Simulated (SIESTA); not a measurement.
Si under changes of volume

One of the cells (20.568 Å³/atom); the others are scaled copies at fixed shape and fractional positions:

```xyz
2
Lattice="0.0000 2.7399 2.7399 2.7399 0.0000 2.7399 2.7399 2.7399 0.0000" Properties=species:S:1:pos:R:3 pbc="T T T"
Si    2.7399    2.7399    2.7399
Si    4.1098    4.1098    4.1098
```

```yaml
Program: SIESTA 5.4.2
Functional: PBEsol
Potentials_or_basis: PseudoDojo 0.4 standard (PBEsol files)
Basis: DZP (energy shift 0.003 Ry)
Grid_cutoff: 500 Ry
Energy_shift: 0.003 Ry
k_mesh: 8 × 8 × 8
Occupations: fermi-dirac, width 0.05 eV
Spin: no spin polarisation
```

```csv
volume (Å³/atom),energy over the lowest point (meV/atom),pressure (GPa),gap on the mesh (eV)
18.955,?,?,?
19.358,13.59,4.9,0.45
19.761,3.99,2.8,0.48
20.568,0.00,-1.0,0.54
20.971,4.68,-2.7,0.57
21.375,13.26,-4.1,0.60
```

What does the run at 18.955 Å³/atom give?

Energy over the lowest point 29.01 meV/atom; pressure 7.4 GPa; gap on the mesh 0.42 eV.

Worked out: A Birch-Murnaghan fit of order 3 (a polynomial in V^(-2/3)) to the other rows has its minimum at 20.33 Å³/atom with B0 = V·E''(V) = 91 GPa and B' = 4.0. It gives 28.98 meV/atom at 18.955 Å³/atom, against the run's 29.01, and -dE/dV = 7.3 GPa, against 7.4. A straight line through the other rows of the gap, of slope 1.51 eV per unit of ln V, extrapolates to 0.42 eV, against the run's 0.42.

Energies are extrapolated to zero smearing.

Caveats: the basis of atomic orbitals isn't converged, which shifts pressures, moduli and gaps.

A mesh can miss the band edges.

Run times: 6 timed runs behind this (PBEsol single point; inputs of 2 atoms) took 18 to 21 s of wall time each (median 20 s), on one thread of Intel Xeon 6975P-C (Granite Rapids). Launch command of the longest: `siesta < Si.fdf > Si.out 2>&1`. The hosts were shared with other jobs, which can slow a run.
